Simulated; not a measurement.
# C₂H₈B₂Cl₂: one molecule under many settings, part 2 of 2

Gaussian basis; the settings change from run to run.

### 9 B2GP-PLYP/6-31G*

Options: multiplicity 3, a point charge of 1.00 e beside it.

in.yaml reads:

```yaml
crystal:
  periodic: [false, false, false]
  atoms:
    - {symbol: C, position_ang: [-1.810942, 1.591840, -0.663705]}
    - {symbol: B, position_ang: [-1.022065, 0.888903, 0.488076]}
    - {symbol: Cl, position_ang: [0.932983, 1.099178, 0.281783]}
    - {symbol: B, position_ang: [0.944112, -0.833699, 0.697557]}
    - {symbol: C, position_ang: [1.872500, -1.635278, -0.271262]}
    - {symbol: Cl, position_ang: [-0.968334, -1.073956, 0.257428]}
    - {symbol: H, position_ang: [-2.876783, 1.354308, -0.586502]}
    - {symbol: H, position_ang: [-1.718220, 2.678728, -0.571668]}
    - {symbol: H, position_ang: [-1.470349, 1.305071, -1.660939]}
    - {symbol: H, position_ang: [-1.253914, 1.078589, 1.641606]}
    - {symbol: H, position_ang: [1.021592, -0.915016, 1.884044]}
    - {symbol: H, position_ang: [1.667165, -1.443742, -1.326661]}
    - {symbol: H, position_ang: [2.920529, -1.385355, -0.077438]}
    - {symbol: H, position_ang: [1.761735, -2.709572, -0.092309]}
basis:
  gaussian: {orbitals: "6-31G*", point_charges: [{charge: 1.00, position_ang: [5.666, 0.950, 0.321]}]}
magnetization: {spin_polarized: true, initial_magnetization: 2}
hamiltonian: {xc: {name: B2GP-PLYP}}
```

Run with:

```bash
dft run in.yaml --threads 4 --pin off --events-out ev --progress --plain --max-ram 11315MiB
```

What it wrote:

```text
Functional definition: B2GP-PLYP
  name "B2GP-PLYP"
  cite "Karton, Tarnopolsky, Lamère, Schatz & Martin, J. Phys. Chem. A 112, 12868 (2008) doi:10.1021/jp801805p"
  cite "Becke, Phys. Rev. A 38, 3098 (1988) doi:10.1103/PhysRevA.38.3098"
  cite "Lee, Yang & Parr, Phys. Rev. B 37, 785 (1988) doi:10.1103/PhysRevB.37.785"
  parameter a = 0.65
  parameter c = 0.36
  exchange = (1 - a)*b88_x + a*exact_x
  correlation = (1 - c)*lyp_c + c*(mp2_os + mp2_ss)
1158 factors; integrals over basis functions are off by at most 8.9e-4 eV
mean field evaluation 1: about -28567.2648 eV, gradient 2.7e1 eV
mean field evaluation 2: about -28567.3645 eV, gradient 2.6e1 eV
mean field evaluation 4: about -28570.9565 eV, gradient 3.0e0 eV
mean field evaluation 8: about -28571.0355 eV, gradient 5.4e-1 eV
mean field evaluation 16: about -28571.0796 eV, gradient 1.9e-1 eV
mean field evaluation 32: about -28571.0896 eV, gradient 3.5e-3 eV
mean field evaluation 64: about -28571.0601 eV, gradient 4.2e-1 eV
mean field -28571.08963487 eV, -1049.9681779013 hartree, gradient 7.3e-6 eV, S^2 2.013609; 6 other end points of the search recorded, 0 dependent functions left out
14 core orbitals not correlated: weight in the atoms' cores, before any rotation towards them, 1.000 or more for the frozen orbitals, at most 0.000 for the correlated occupied ones
reference -28571.08975198 eV, -1049.9681822050 hartree; 19, 17 occupied and 81, 83 virtual orbitals, 1158 factors
second order -23.00670746 eV of doubles, -0.00000000 eV of singles
Total energy: -28579.37216666 eV, -1050.2725553307 hartree
```

Wall time 9.5 s (4 threads of Arm Neoverse V2, shared host); peak memory 0.39 GiB.

⟨S²⟩ 2.014.

### 10 wB97X-V/aug-pcseg-2

This run has multiplicity 3, restricted open-shell orbitals, a grid of angular degree 23, finite nuclei.

in.yaml: that of step 9 with these lines changed.

```diff
@@ -18,4 +18,5 @@
 basis:
-  gaussian: {orbitals: "6-31G*", point_charges: [{charge: 1.00, position_ang: [5.666, 0.950, 0.321]}]}
-magnetization: {spin_polarized: true, initial_magnetization: 2}
-hamiltonian: {xc: {name: B2GP-PLYP}}
+  gaussian: {orbitals: aug-pcseg-2, final_grid: {core_spheres: 8, valence_spheres: 7, degree: 23}, nuclear_model: gaussian}
+magnetization: {spin_polarized: false, initial_magnetization: 2}
+hamiltonian: {xc: {name: wB97X-V}}
+output: {forces: true}
```

Same command.

What it wrote:

```text
Functional definition: wB97X-V
  name "wB97X-V"
  cite "Mardirossian & Head-Gordon, Phys. Chem. Chem. Phys. 16, 9904 (2014) doi:10.1039/C3CP54374A"
  cite "Becke, J. Chem. Phys. 107, 8554 (1997) doi:10.1063/1.475007"
  cite "Vydrov & Van Voorhis, J. Chem. Phys. 133, 244103 (2010) doi:10.1063/1.3521275"
  parameter omega = 0.3/bohr
  parameter cx = 0.167
  parameter cx1 = 0.603
  parameter cx2 = 1.194
  parameter css0 = 0.556
  parameter css1 = -0.257
  parameter cos0 = 1.219
  parameter cos1 = -1.850
  parameter b = 6.0
  parameter c = 0.01
  exchange = spin_sum(e_x_unif_sr(omega)*poly(b97_u_x, 1 - cx, cx1, cx2)) + cx*exact_x_sr(omega) + exact_x_lr(omega)
  correlation = spin_sum(e_c_pw_same_spin*poly(b97_u_same, css0, css1))
      + integral(e_c_pw_opposite_spin*poly(b97_u_opposite, cos0, cos1)) + vv10(b, c)
1958 factors; their error is unknown
847 factors; integrals over basis functions are off by at most 1.9e-5 eV
mean field evaluation 1: about -28588.4084 eV, gradient 5.3e1 eV
mean field evaluation 2: about -28589.9509 eV, gradient 4.4e1 eV
mean field evaluation 4: about -28595.2003 eV, gradient 1.7e0 eV
mean field evaluation 8: about -28595.2226 eV, gradient 8.9e-2 eV
mean field evaluation 16: about -28595.2702 eV, gradient 7.0e-3 eV
mean field evaluation 32: about -28595.2702 eV, gradient 4.5e-5 eV
mean field -28595.27021675 eV, -1050.8567978952 hartree, gradient 1.2e-5 eV, S^2 2.000000; 6 other end points of the search recorded, 0 dependent functions left out
the calculation of the forces begins
reference -28595.27021942 eV, -1050.8567979933 hartree; 33, 31 occupied and 435, 437 virtual orbitals, 1958 factors
Total energy: -28595.27021942 eV, -1050.8567979933 hartree
Atom 0 at    -1.810942     1.591840    -0.663705 Å, force    -0.815559     0.716256    -0.222050 eV/Å
Atom 1 at    -1.022065     0.888903     0.488076 Å, force     0.317346    -0.262050    -1.341446 eV/Å
Atom 2 at     0.932983     1.099178     0.281783 Å, force     0.045855     0.158447     0.871958 eV/Å
Atom 3 at     0.944112    -0.833699     0.697557 Å, force    -0.136919     0.135833    -1.389829 eV/Å
Atom 4 at     1.872500    -1.635278    -0.271262 Å, force     0.833449    -0.728525    -0.046356 eV/Å
Atom 5 at    -0.968334    -1.073956     0.257428 Å, force    -0.161377    -0.078534     0.869333 eV/Å
Atom 6 at    -2.876783     1.354308    -0.586502 Å, force     0.034219     0.050932    -0.023158 eV/Å
Atom 7 at    -1.718220     2.678728    -0.571668 Å, force    -0.045721    -0.040233    -0.024302 eV/Å
Atom 8 at    -1.470349     1.305071    -1.660939 Å, force     0.111729    -0.097824     0.011297 eV/Å
Atom 9 at    -1.253914     1.078589     1.641606 Å, force    -0.156014     0.128998     0.663833 eV/Å
Atom 10 at     1.021592    -0.915016     1.884044 Å, force     0.066928    -0.066329     0.687581 eV/Å
Atom 11 at     1.667165    -1.443742    -1.326661 Å, force    -0.111588     0.097838    -0.012500 eV/Å
Atom 12 at     2.920529    -1.385355    -0.077438 Å, force    -0.031043    -0.053087    -0.022740 eV/Å
Atom 13 at     1.761735    -2.709572    -0.092309 Å, force     0.048696     0.038278    -0.021622 eV/Å
Dipole moment:     0.004409    -0.003343    -0.068891 e Å
```

It took 1.8 min on 4 threads of Arm Neoverse V2, shared host; peak memory 4.8 GiB.

Largest force 1.403 eV/Å, dipole 0.33 D.

### 11 All runs side by side

```tsv
level	charge	multiplicity	geometry	functions	energy (eV)	time
revPBE0/def2-TZVP	0	1	relaxed	246	-28601.951	7.5 s
MP2/aug-cc-pVTZ	0	1	relaxed, point charge	468	-28569.081	13 s
rPW86-PBE/6-31G	0	1	relaxed	78	-28624.362	1.6 s
RPA/def2-mTZVPP	0	1	relaxed	170	-28567.682	9.5 s
wB97/def2-TZVP	0	1	relaxed	246	-28605.694	7.5 s
SVWN5/STO-3G	0	1	shaken	46	-28160.765	0.5 s
BLYP/cc-pVDZ	1	2	relaxed	132	-28592.789	5 s
B2GP-PLYP/6-31G*	0	3	relaxed, point charge	114	-28579.372	9.5 s
wB97X-V/aug-pcseg-2	0	3	relaxed	468	-28595.270	1.8 min
```

### 12 Outcome

What follows sums up all 2 parts.

```
                                         quantity                         value
                                             runs                             9
                                         quickest           SVWN5/STO-3G, 0.5 s
                                          slowest  wB97X-V/aug-pcseg-2, 1.8 min
spread of total energies, same state and geometry                       56.7 eV
                  dipole, same state and geometry                0.62 to 0.67 D
```

wB97X-V/aug-pcseg-2 took 219 times as long as SVWN5/STO-3G. The jobs differ in tasks and options as well as level. Total energies at one charge and spin differ by 57 eV between levels, so only differences within one level mean anything. At the PBE0-D4/def2-TZVP geometry and in the same state, the sound runs without point charges leave forces up to 0.21 eV/Å (wB97/def2-TZVP).
